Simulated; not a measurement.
**MnPt3: from the listed structure to its properties**

Aim: for MnPt3, find the equilibrium cell and compute bands, density of states and charges.

Method: DFT r2SCAN, scalar-relativistic, plane waves, PAW.

### 1 The structure to begin with

The structure is cubic, space group Pm-3m (No. 221). The conventional cell has a = 3.897 Å, b = 3.897 Å, c = 3.897 Å, α = 90.00°, β = 90.00°, γ = 90.00°. Around Mn (site symmetry m-3m) lie 12 Pt at 2.76 Å. Pt (site symmetry 4/mmm) is surrounded by 4 Mn at 2.76 Å and 8 Pt at 2.76 Å.

Structure file:

```
CELL_PARAMETERS angstrom
3.89700 0.00000 0.00000
0.00000 3.89700 0.00000
0.00000 0.00000 3.89700
ATOMIC_POSITIONS crystal
Mn 0.00000 0.00000 0.00000
Pt 0.00000 0.50000 0.50000
Pt 0.50000 0.00000 0.50000
Pt 0.50000 0.50000 0.00000
```

Source of the structure: the Crystallography Open Database.

### 2 Quick check of gap, pressure and forces

Input file input.yaml:

```yaml
crystal:
  lattice:
    - [3.897, 0.0, 0.0]
    - [0.0, 3.897, 0.0]
    - [0.0, 0.0, 3.897]
  atoms:
    - { symbol: Mn, position: [0.0, 0.0, 0.0], spin: 4.0 }
    - { symbol: Pt, position: [0.0, 0.5, 0.5] }
    - { symbol: Pt, position: [0.5, 0.0, 0.5] }
    - { symbol: Pt, position: [0.5, 0.5, 0.0] }
basis:
  ecutwfc: 500
kpoints:
  mp_grid: { grid: [6, 6, 6] }
hamiltonian:
  xc: r2scan
scf:
  occupations: { method: gaussian, width: 0.1 }
  lower_state_search: "off"
output:
  forces: true
  stress: true
  eigenvalues: true
  populations: true
magnetization:
  spin_polarized: true
```

Run with:

```
$ dft run input.yaml --threads 1 --pin off --max-ram 2560MiB --backend cpu --events-out ev --progress --plain --runs-dir out
```

The program printed (excerpt; [...] marks lines left out):

```text
[...]
this state was not tested for a lower state beside it, because the mixer in use, unlike msr1, does not test its closes by its own steps (another_mixer; see scf.mixing.algorithm and scf.lower_state_search)
SCF converged after 17 iterations
Magnetization: 4.7277 μB (36.8639 up, 32.1361 down)
Absolute magnetization: 5.1013 μB (∫|ρ↑−ρ↓|, with the PAW one-centre terms)
Spin contamination: 0.2754 ħ² per cell (⟨S²⟩ above its minimum at these occupations)
Per-site moments (μB) at R_I (Å): [(4.0446330775154955, 1.1366829895921402), (0.2495181954230856, 1.1366829895921402), (0.2495181954230849, 1.1366829895921402), (0.2495181954230852, 1.1366829895921402)]
Free energy (F): -41516.395399 eV
[...]
E sigma→0 (E₀):  -41516.387605 eV
Entropy (-TS):   -0.015587 eV (-3.897 meV/atom)
Fermi energy:    21.323668 eV
[...]
--- Forces (eV/Å), atoms counted from 1 ---
  atom   1  Mn    -0.00000000     0.00000000     0.00000000
  atom   2  Pt     0.00000000     0.00000000     0.00000000
  atom   3  Pt    -0.00000000    -0.00000000    -0.00000000
  atom   4  Pt     0.00000000    -0.00000000     0.00000000
[...]
--- Stress (GPa, compression-positive) ---
        2.437895       0.000000       0.000000
        0.000000       2.437895       0.000000
        0.000000       0.000000       2.437895
  P = ⅓ Tr σ = 2.4379 GPa (24.379 kbar)
--- Band table (eV; the first three rows and the last of 40) ---
[...]
--- Löwdin populations: 4 sites ---
  site symbol       q [e]    m [muB]
     0     Mn     14.3410     4.1245
     1     Pt     18.0014     0.2377
     2     Pt     18.0014     0.2377
     3     Pt     18.0014     0.2377
  spilling = 0.009491 (of n_electrons = 69.000000)
```

It took 22 s on 1 thread of Intel Xeon Platinum 8259CL at 2.50GHz (Skylake/Cascade Lake), shared host; peak memory 0.58 GiB.

Per atom:

```tsv
atom	moment in the atom's sphere (μB)	Löwdin electrons
Mn1	4.04	14.34
Pt2	0.25	18.00
Pt3	0.25	18.00
Pt4	0.25	18.00
```

The Löwdin counts miss 0.65 of the 69 electrons, which the atomic orbitals do not span, so they are no charges.

Read-out: pressure 2.4 GPa, largest force 0.00 eV/Å, gap on this mesh none (metal). The gap decides the next run's mesh: 12×12×12 points.

### 3 Full relaxation

Input file input.yaml:

```yaml
crystal:
  lattice:
    - [3.897, 0.0, 0.0]
    - [0.0, 3.897, 0.0]
    - [0.0, 0.0, 3.897]
  atoms:
    - { symbol: Mn, position: [0.0, 0.0, 0.0], spin: 4.45 }
    - { symbol: Pt, position: [0.0, 0.5, 0.5], spin: 0.27 }
    - { symbol: Pt, position: [0.5, 0.0, 0.5], spin: 0.27 }
    - { symbol: Pt, position: [0.5, 0.5, 0.0], spin: 0.27 }
basis:
  ecutwfc: 500
kpoints:
  mp_grid: { grid: [12, 12, 12] }
hamiltonian:
  xc: r2scan
scf:
  occupations: { method: gaussian, width: 0.1 }
output:
  forces: true
  stress: true
  eigenvalues: true
  populations: true
  write_density: true
  write_potential: true
  elf: true
  volumetric_format: npy
magnetization:
  spin_polarized: true
relax:
  adjacent_minimum: "off"
  f_tol: 0.005
  max_steps: 80
  cell: { stress_tol: 0.05 }
```

Run with:

```
$ dft run input.yaml --threads 1 --pin off --max-ram 2560MiB --backend cpu --events-out ev --progress --plain --runs-dir out
```

The program printed:

```text
Warning: RAYON_NUM_THREADS=1 ignored (pool sized by the plan → 1); use --threads N
Engine: dft, x86_64-unknown-linux-gnu
Pseudopotentials: kind: paw
Pseudopotential: Mn, paw, valence charge 15, recommended cutoff 500 eV (meta_gga), Mn.paw
Pseudopotential: Pt, paw, valence charge 18, recommended cutoff 500 eV (meta_gga), Pt.paw
Functional definition: r2SCAN
  parameter k0 = 0.174
  parameter k1 = 0.065
  parameter a1 = 4.9479
  exchange = r2scan_x(k0 = k0, k1 = k1, a1 = a1)
  correlation = r2scan_c
Crystal: 4 atoms, lattice volume = 59.182 Å³
Basis set: ecut = 500 eV, 1503 PW (Γ), exchange–correlation on 120×120×120 points (64 copies of the dense FFT grid, shifted against one another)
Bands: 45, of which v1, the nominal top of the filled ones, is band 35 counted from 1 (34 counted from 0)
Symmetry: 48 space group operations
Space group: Pm-3m (ITA 221), of the structure as read, at distance tolerance 3.9e-5 Å
Magnetic group: BNS 221.92 (UNI 1594), of the structure as read, at distance tolerance 3.9e-5 Å
k-points: 84 of 1728
Non-local potential: Mn, projectors of the file, l = 0: 3, l = 1: 2, l = 2: 3, l = 3: 1
Non-local potential: Pt, projectors of the file, l = 0: 3, l = 1: 2, l = 2: 2, l = 3: 1
PAW form: soft (Blöchl's): semilocal exchange-correlation on the pseudo side does not see the compensation charge
PAW frozen core: Mn, regenerated for the run's functional (the file was generated under x = pbe(κ = 0.804, μ = 0.2195149727645171), c = pbe(β = 0.06672455060314922))
PAW frozen core: Pt, regenerated for the run's functional (the file was generated under x = pbe(κ = 0.804, μ = 0.2195149727645171), c = pbe(β = 0.06672455060314922))
PAW one-centre angular grid: Mn, 590 points (default); XC on 160 Gauss nodes
PAW one-centre angular grid: Pt, 590 points (default); XC on 160 Gauss nodes
Initial density: superposition of atomic densities (chi_scale 0.1, normalization cell, long waves kept (reshape's long-wave potential 0.00 eV rms))
Starting moments: Σ|m| = 5.26 μB on 4 of 4 sites
Initial wavefunctions: pseudopotential atomic-orbital guess
Functional: x = r2scan, c = r2scan; τ floored in thin density (d = 2e-4 eV/Å³)
SCF iter   1: F=—  HF=-41517.112726 eV  |F-HF|=—  |Δ(HF+E_count)|=         —  Δρ=6.96e-2 (↑6.96e-2 ↓6.20e-2)  dr2=1.33e1  dr2_τ=9.58e-2  dr2_m=7.54e-2  M=4.595 μB ∫|m|=4.743 μB  β_m=1.00  ethr=3.10e-3  ⟨swp⟩=6.0  Hψ=25291  notcnv=0  defer=37
Mixer restart at iter 1: flushing history
preconditioner: auto → Kerker (q_TF=auto, 2.799 Å⁻¹)  [metal: Δε(μ)=0.004 eV  Ē_g=9.895 eV  σ=0.100 eV  W_gap=0.02  n_scr=26 (ndim 8)  ℏωp=29.4 eV  f_vac=0.000  D(μ)=2.23/eV (n_scr^D=18)]
spin=Collinear: Kerker preconditioning applied to the charge; magnetization (m = ρ↑ − ρ↓) channel mixes plain (no charge-response kernel on spin).
SCF iter   2: F=—  HF=-41516.850935 eV  |F-HF|=—  |Δ(HF+E_count)|=   2.62e-1  Δρ=4.34e-2 (↑3.81e-2 ↓4.34e-2)  dr2=5.91e0  dr2_τ=3.12e-2  dr2_m=6.19e-3  M=4.504 μB ∫|m|=4.806 μB  β_m=1.00  ethr=3.10e-3  ⟨swp⟩=2.7  Hψ=14091  notcnv=0  defer=624  κ⁻¹=1.0e0(r=1)
SCF iter   3: F=—  HF=-41516.440856 eV  |F-HF|=—  |Δ(HF+E_count)|=   4.10e-1  Δρ=1.65e-2 (↑1.65e-2 ↓1.29e-2)  dr2=5.25e-1  dr2_τ=4.95e-3  dr2_m=7.17e-3  M=4.460 μB ∫|m|=4.888 μB  β_m=1.00  ethr=3.10e-3  ⟨swp⟩=3.1  Hψ=13506  notcnv=0  defer=621  κ⁻¹=3.7e-2(r=2)
SCF iter   4: F=—  HF=-41516.303185 eV  |F-HF|=—  |Δ(HF+E_count)|=   1.38e-1  Δρ=1.17e-2 (↑9.38e-3 ↓1.17e-2)  dr2=1.83e-1  dr2_τ=4.98e-3  dr2_m=2.46e-3  M=4.496 μB ∫|m|=4.909 μB  β_m=1.00  ethr=7.60e-4  ⟨swp⟩=2.4  Hψ=11483  notcnv=0  defer=594  κ⁻¹=8.6e-3(r=3)
SCF iter   5: F=—  HF=-41516.370956 eV  |F-HF|=—  |Δ(HF+E_count)|=         —  Δρ=4.96e-3 (↑4.59e-3 ↓4.96e-3)  dr2=4.24e-2  dr2_τ=7.02e-4  dr2_m=2.81e-4  M=4.546 μB ∫|m|=4.946 μB  β_m=1.00  ethr=2.65e-4  ⟨swp⟩=2.0  Hψ=13238  notcnv=0  defer=594
Mixer restart at iter 5: flushing history
SCF iter   6: F=—  HF=-41516.388470 eV  |F-HF|=—  |Δ(HF+E_count)|=   1.75e-2  Δρ=4.05e-3 (↑3.92e-3 ↓4.05e-3)  dr2=2.79e-2  dr2_τ=4.79e-4  dr2_m=1.70e-5  M=4.551 μB ∫|m|=4.953 μB  β_m=1.00  ethr=6.14e-5  ⟨swp⟩=1.0  Hψ=7560  notcnv=0  defer=594  κ⁻¹=1.0e0(r=1)
SCF iter   7: F=—  HF=-41516.416972 eV  |F-HF|=—  |Δ(HF+E_count)|=   2.85e-2  Δρ=2.58e-3 (↑1.98e-3 ↓2.58e-3)  dr2=1.03e-2  dr2_τ=1.50e-4  dr2_m=8.27e-5  M=4.558 μB ∫|m|=4.958 μB  β_m=1.00  ethr=4.04e-5  ⟨swp⟩=2.6  Hψ=12636  notcnv=0  defer=594  κ⁻¹=3.4e-2(r=2)
SCF iter   8: F=—  HF=-41516.423856 eV  |F-HF|=—  |Δ(HF+E_count)|=   6.88e-3  Δρ=9.07e-4 (↑6.32e-4 ↓9.07e-4)  dr2=1.26e-3  dr2_τ=1.29e-5  dr2_m=5.66e-5  M=4.549 μB ∫|m|=4.944 μB  β_m=1.00  ethr=1.49e-5  ⟨swp⟩=2.4  Hψ=12770  notcnv=0  defer=594  κ⁻¹=9.8e-3(r=3)
SCF iter   9: F=—  HF=-41516.424122 eV  |F-HF|=—  |Δ(HF+E_count)|=   2.66e-4  Δρ=5.15e-4 (↑4.51e-4 ↓5.15e-4)  dr2=3.88e-4  dr2_τ=7.74e-6  dr2_m=6.56e-6  M=4.541 μB ∫|m|=4.934 μB  β_m=1.00  ethr=1.83e-6  ⟨swp⟩=2.0  Hψ=10346  notcnv=0  defer=593  κ⁻¹=1.5e-3(r=4)
SCF iter  10: F=—  HF=-41516.424320 eV  |F-HF|=—  |Δ(HF+E_count)|=   1.98e-4  Δρ=3.11e-4 (↑3.11e-4 ↓2.85e-4)  dr2=1.09e-4  dr2_τ=3.20e-6  dr2_m=1.86e-5  M=4.540 μB ∫|m|=4.932 μB  β_m=1.00  ethr=5.63e-7  ⟨swp⟩=2.0  Hψ=13396  notcnv=0  defer=593  κ⁻¹=3.4e-4(r=5)
SCF iter  11: F=—  HF=-41516.424431 eV  |F-HF|=—  |Δ(HF+E_count)|=   1.11e-4  Δρ=1.98e-4 (↑1.61e-4 ↓1.98e-4)  dr2=4.01e-5  dr2_τ=1.18e-6  dr2_m=8.49e-6  M=4.550 μB ∫|m|=4.943 μB  β_m=1.00  ethr=1.58e-7  ⟨swp⟩=2.6  Hψ=12709  notcnv=0  defer=593  κ⁻¹=3.3e-4(r=6)
SCF iter  12: F=—  HF=-41516.424443 eV  |F-HF|=—  |Δ(HF+E_count)|=   1.16e-5  Δρ=8.37e-5 (↑8.37e-5 ↓8.09e-5)  dr2=5.87e-6  dr2_τ=2.73e-7  dr2_m=1.15e-6  M=4.566 μB ∫|m|=4.960 μB  β_m=1.00  ethr=5.81e-8  ⟨swp⟩=2.0  Hψ=13354  notcnv=0  defer=593  κ⁻¹=7.8e-5(r=7)
SCF iter  13: F=—  HF=-41516.424436 eV  |F-HF|=—  |Δ(HF+E_count)|=   6.36e-6  Δρ=9.65e-5 (↑9.65e-5 ↓7.52e-5)  dr2=4.33e-6  dr2_τ=4.12e-7  dr2_m=2.76e-6  M=4.562 μB ∫|m|=4.957 μB  β_m=1.00  ethr=8.51e-9  ⟨swp⟩=2.7  Hψ=13906  notcnv=0  defer=593  κ⁻¹=7.9e-6(r=8)
SCF iter  14: F=—  HF=-41516.424449 eV  |F-HF|=—  |Δ(HF+E_count)|=   1.24e-5  Δρ=7.85e-5 (↑7.85e-5 ↓5.71e-5)  dr2=2.80e-6  dr2_τ=2.64e-7  dr2_m=1.73e-6  M=4.557 μB ∫|m|=4.951 μB  β_m=1.00  ethr=6.28e-9  ⟨swp⟩=2.0  Hψ=13332  notcnv=0  defer=593  κ⁻¹=7.1e-6(r=8)
SCF iter  15: F=—  HF=-41516.424454 eV  |F-HF|=—  |Δ(HF+E_count)|=   5.37e-6  Δρ=4.03e-5 (↑3.17e-5 ↓4.03e-5)  dr2=7.12e-7  dr2_τ=7.17e-8  dr2_m=4.98e-7  M=4.545 μB ∫|m|=4.938 μB  β_m=1.00  ethr=4.06e-9  ⟨swp⟩=2.2  Hψ=13641  notcnv=0  defer=593  κ⁻¹=2.6e-6(r=8)
SCF iter  16: F=—  HF=-41516.424457 eV  |F-HF|=—  |Δ(HF+E_count)|=   2.72e-6  Δρ=2.13e-5 (↑2.13e-5 ↓1.81e-5)  dr2=1.35e-7  dr2_τ=2.29e-8  dr2_m=1.54e-7  M=4.547 μB ∫|m|=4.941 μB  β_m=1.00  ethr=1.03e-9  ⟨swp⟩=2.0  Hψ=13372  notcnv=0  defer=593  κ⁻¹=5.2e-5(r=8)
SCF iter  17: F=—  HF=-41516.424458 eV  |F-HF|=—  |Δ(HF+E_count)|=   1.14e-6  Δρ=1.13e-5 (↑1.13e-5 ↓8.18e-6)  dr2=8.84e-8  dr2_τ=3.21e-9  dr2_m=2.12e-8  M=4.551 μB ∫|m|=4.944 μB  β_m=1.00  ethr=1.96e-10  ⟨swp⟩=2.2  Hψ=13739  notcnv=0  defer=593  κ⁻¹=1.3e-5(r=8)
SCF iter  18: F=—  HF=-41516.424458 eV  |F-HF|=—  |Δ(HF+E_count)|=   2.33e-7  Δρ=3.47e-6 (↑2.64e-6 ↓3.47e-6)  dr2=1.70e-8  dr2_τ=3.13e-10  dr2_m=1.62e-9  M=4.552 μB ∫|m|=4.946 μB  β_m=1.00  ethr=1.28e-10  ⟨swp⟩=2.0  Hψ=13389  notcnv=0  defer=593  κ⁻¹=4.0e-5(r=8)
SCF iter  19: F=-41516.424458 eV  HF=-41516.424458 eV  |F-HF|=3.37e-8  |Δ(HF+E_count)|=   3.74e-8  Δρ=6.80e-6 (↑6.80e-6 ↓4.87e-6)  dr2=2.26e-8  dr2_τ=1.80e-9  dr2_m=1.25e-8  M=4.552 μB ∫|m|=4.946 μB  ethr=2.47e-11  ⟨swp⟩=11.3  Hψ=49443  notcnv=0
SCF 1 converged in 19 iterations: F = -41516.424458 eV  dr2 = 2.26e-8
relax step   1: F+E_penalty+E_count = -41516.42445809 eV  Δ(F+E_penalty+E_count) = +0.000e0 eV  max|allowed force component| = 3.992e-28 eV/Å  Δτ_max = 0.0000 Å  P = +2.125 GPa  Ω = 59.182 Å³  (19 SCF iters, dr2 threshold 1.00e-7 eV, accepted)
[... 23 lines left out ...]
relax step   2: F+E_penalty+E_count = -41516.42187876 eV  Δ(F+E_penalty+E_count) = +2.579e-3 eV  max|allowed force component| = 1.860e-29 eV/Å  Δτ_max = 0.0000 Å  P = -2.511 GPa  Ω = 60.416 Å³  energy of the carried Pulay correction = -7.174e-4 eV  (13 SCF iters, dr2 threshold 4.00e-7 eV, rejected (line search))
[... 21 lines left out ...]
relax step   3: F+E_penalty+E_count = -41516.42771845 eV  Δ(F+E_penalty+E_count) = -3.260e-3 eV  max|allowed force component| = 2.386e-29 eV/Å  Δτ_max = 0.0000 Å  P = -0.049 GPa  Ω = 59.742 Å³  energy of the carried Pulay correction = -3.270e-4 eV  (16 SCF iters, accepted)
[... 19 lines left out ...]
relax step   4: F+E_penalty+E_count = -41516.42805207 eV  Δ(F+E_penalty+E_count) = -3.336e-4 eV  max|allowed force component| = 2.748e-29 eV/Å  Δτ_max = 0.0000 Å  P = -0.044 GPa  Ω = 59.742 Å³  stress off target by 4.43e-2 GPa  SCF on the basis re-selected at this cell (its energy is not comparable with the rows above)  (15 SCF iters)
basis re-selected at this cell: Δ(F+E_penalty+E_count) = -3.336e-4 eV, ΔP = +0.005 GPa vs the last step (what re-selecting the basis moved, of the pressure what is left beyond the Pulay correction that the steps carried, after the strain that the cell walked since its last selection, with what the two solves' SCF thresholds leave and, on support functions, any second-order correction that the steps lacked; it is no measure of the basis error at this ecutwfc). This SCF's stress stands 4.43e-2 GPa from its target on what of the cell is left free (relax.cell.stress_tol is 5.00e-2 GPa) and its largest allowed force component is 2.75e-29 eV/Å (relax.f_tol is 5.00e-3 eV/Å): within both
SCF converged after 15 iterations
Stability not checked: this state was not tested for a lower state beside it, because the mixer in use, unlike msr1, does not test its closes by its own steps (another_mixer; see scf.mixing.algorithm and scf.lower_state_search)
Magnetization: 4.5744 μB (36.7872 up, 32.2128 down)
Absolute magnetization: 4.9712 μB (∫|ρ↑−ρ↓|, with the PAW one-centre terms)
Spin contamination: 0.2765 ħ² per cell (⟨S²⟩ above its minimum at these occupations)
Per-site moments (μB) at R_I (Å): [(4.057452942343774, 1.1402531264514562), (0.1952833142965255, 1.1402531264514562), (0.1952833142965258, 1.1402531264514562), (0.19528331429652526, 1.1402531264514562)]
Free energy (F): -41516.428052 eV
Harris-Foulkes:  -41516.428052 eV  (|F-HF|=2.18e-11)
Internal energy: -41516.412790 eV  (E = F + TS)
E sigma→0 (E₀):  -41516.420421 eV
Entropy (-TS):   -0.015262 eV (-3.815 meV/atom)
Fermi energy:    21.062220 eV
--- Per-component energies (eV) ---
  E_band       = -715.147753
  E_kinetic    = 2215.465579
  E_local      = -6312.834340  (includes V_loc(G=0)·N_el)
  E_nonlocal   = 855.084095
  E_hartree    = 2420.743182
  E_xc         = -860.344514
  E_vxc        = -1174.994846  (∫ρ·V_xc dr)
  E_paw        = -29754.873377  (= ΣΔE_a)
  E_vpaw       = -1215.540177  (= ΣTr[D̂ρ^β])
  E_aug_tail   = 0.000438  (compensation charges beyond the density's cutoff)
  E_vtau       = 76.185152  (kinetic-family band-sum trace: ∫τ·v_τ [+ j·A + Jᵃ·Aᵃ] dr)
  E_ewald      = -10078.676327
  E_core_change = -0.977526  (= ΣΔE_core)
  E_smearing   = -0.015262  (= −TS)
  E_closure    = 0.000000  (closes the sum)
  Σ components = -41516.428052   (vs F -41516.428052, Δ=0.00e0)
--- Forces (eV/Å), atoms counted from 1 ---
  atom   1  Mn    -0.00000000    -0.00000000     0.00000000
  atom   2  Pt     0.00000000    -0.00000000    -0.00000000
  atom   3  Pt     0.00000000     0.00000000     0.00000000
  atom   4  Pt     0.00000000     0.00000000     0.00000000
  max |Σ_I F_I| component: 1.10e-29 eV/Å
--- Stress (GPa, compression-positive) ---
       -0.044285       0.000000      -0.000000
        0.000000      -0.044285      -0.000000
       -0.000000      -0.000000      -0.044285
  P = ⅓ Tr σ = -0.0443 GPa (-0.443 kbar)
--- Band table (eV; the first three rows and the last of 168) ---
  k-point 0 ↑: bands = ["-79.4785", "-79.4389", "-79.4389", "-63.7077", "-33.3001", "-33.3001", "-33.3001", "-33.0444", "-33.0444", "-33.0444", "-32.9440", "-32.9440", "-32.9440", "-31.1768", "-31.1768", "-31.1768", "11.1151", "13.9449", "14.4497", "14.4497", "14.6687", "14.6687", "14.6687", "17.4239", "17.4239", "17.4239", "19.0430", "19.0430", "20.4047", "20.4047", "20.4601", "20.4601", "20.4601", "21.0747", "21.5892", "21.5892", "21.5892", "23.0017", "23.0017", "23.0017", "29.7504", "29.7504", "31.5526", "32.6407", "32.6407"]
[... 3 lines left out ...]
--- Relaxed structure (3 steps of the walk, 2 accepted, 1 SCFs on fresh bases) ---
  F+E_penalty+E_count = -41516.42805207 eV   max|allowed force component| = 2.748e-29 eV/Å   (the final SCF, on the basis selected at the relaxed cell)
  cell:  # Å, volume = 59.7416 Å³
    - [3.909239844765995, 9.629649721936178e-35, 1.2839532962581572e-34]
    - [9.629649721936178e-35, 3.909239844765995, 0.0]
    - [6.419766481290786e-35, 0.0, 3.909239844765995]
  atoms:
    - { symbol: Mn, position: [2.949711692369647e-46, 1.217341333358902e-47, 3.7456656411043136e-48] }
    - { symbol: Pt, position: [1.029816242798523e-47, 0.5, 0.5] }
    - { symbol: Pt, position: [0.5, -6.556291833856156e-48, 0.5] }
    - { symbol: Pt, position: [0.5, 0.5, -1.123630284122759e-47] }
--- Löwdin populations: 4 sites ---
  site symbol       q [e]    m [muB]
     0     Mn     14.3370     4.1406
     1     Pt     18.0071     0.1824
     2     Pt     18.0071     0.1824
     3     Pt     18.0071     0.1824
  spilling = 0.009299 (of n_electrons = 69.000000)
```

Run time: 5.3 min. Hardware: 1 thread of Intel Xeon Platinum 8259CL at 2.50GHz (Skylake/Cascade Lake), shared host; peak memory 0.86 GiB.

The steps of the relaxation:

| step | E - E(step 1) (eV/cell) | largest force component (eV/Å) | pressure (GPa) | volume (Å³) |
| --- | --- | --- | --- | --- |
| 1 | 0.0000 | 0.0000 | 2.13 | 59.18 |
| 2 | 0.0026 | 0.0000 | -2.51 | 60.42 |
| 3 | -0.0033 | 0.0000 | -0.05 | 59.74 |
| 4 | -0.0036 | 0.0000 | -0.04 | 59.74 |

Step 1 is the start. Step 4 repeats the geometry before it on a plane-wave basis chosen anew for that cell, so its energy need not be comparable with the rows above. Step 2 was tried and not accepted.

|  | before | after | change |
| --- | --- | --- | --- |
| a (Å) | 3.897 | 3.909 | +0.3 % |
| b (Å) | 3.897 | 3.909 | +0.3 % |
| c (Å) | 3.897 | 3.909 | +0.3 % |
| volume (Å³/atom) | 14.80 | 14.94 | +0.9 % |
| shortest distance (Å) | 2.756 | 2.764 | +0.3 % |
| space group (0.01 Å) | Pm-3m | Pm-3m | same |

The run keeps the 48 symmetry operations of the start, so it could not have lowered the symmetry.

By site:

```tsv
atom	moment in the atom's sphere (μB)	Löwdin electrons
Mn1	4.06	14.34
Pt2	0.20	18.01
Pt3	0.20	18.01
Pt4	0.20	18.01
```

The Löwdin counts miss 0.64 of the 69 electrons, which the atomic orbitals do not span, so they are no charges.

Density in a lattice plane of the grid's cell (edges 3.91 and 3.91 Å, at 0.000 of the third edge), which holds Mn and Pt.

Ten even steps from '0' (0.14 e/Å³) to '9' (28.59 e/Å³):
```
864200000000000000000246
432100000000000000000123
110000000000000000000001
000000000000000000000000
000000000000000000000000
000000000000000000000000
000000000011111000000000
000000000122322100000000
000000001233333210000000
000000001233433210000000
000000001233333210000000
000000000122322100000000
000000000011111000000000
000000000000000000000000
000000000000000000000000
000000000000000000000000
110000000000000000000001
432100000000000000000123
864200000000000000000246
985210000000000000001258
```
Columns run along the first of these edges and rows up along the second, over one cell in 24 and 20 even steps from the bottom left corner. Atoms in the plane (fractional): Mn at (0.00, 0.00), Pt at (0.50, 0.50).

ELF in the same plane.

Ten even steps from '0' (0.11) to '9' (0.90):
```
998641000000000000014689
876420000111111100002467
554210011111111111001245
221000112222222221100012
000001222223332222210000
000012223444544432221000
000112234566666543221100
001112245667776654221110
001112345677777654321110
000112346677677664321100
001112345677777654321110
001112245667776654221110
000112234566666543221100
000012223444544432221000
000001222223332222210000
221000112222222221100012
554210011111111111001245
876420000111111100002467
998641000000000000014689
998642000000000000024689
```
Columns run along the first of these edges and rows up along the second, over one cell in 24 and 20 even steps from the bottom left corner. Atoms in the plane (fractional): Mn at (0.00, 0.00), Pt at (0.50, 0.50).

Both are smooth fields of the valence electrons: close to the nuclei they are not physical.

Spin density (up less down) in a lattice plane of the grid's cell (edges 3.91 and 3.91 Å, at 0.000 of the third edge), which holds Mn and Pt.

Ten even steps from '0' (-0.01 e/Å³) to '9' (8.53 e/Å³):
```
764200000000000000000246
432100000000000000000123
110000000000000000000001
000000000000000000000000
000000000000000000000000
000000000000000000000000
000000000000000000000000
000000000000000000000000
000000000000000000000000
000000000000000000000000
000000000000000000000000
000000000000000000000000
000000000000000000000000
000000000000000000000000
000000000000000000000000
000000000000000000000000
110000000000000000000001
432100000000000000000123
764200000000000000000246
985210000000000000001258
```
Columns run along the first of these edges and rows up along the second, over one cell in 24 and 20 even steps from the bottom left corner. Atoms in the plane (fractional): Mn at (0.00, 0.00), Pt at (0.50, 0.50).

(Continued in part 2 of 2.)
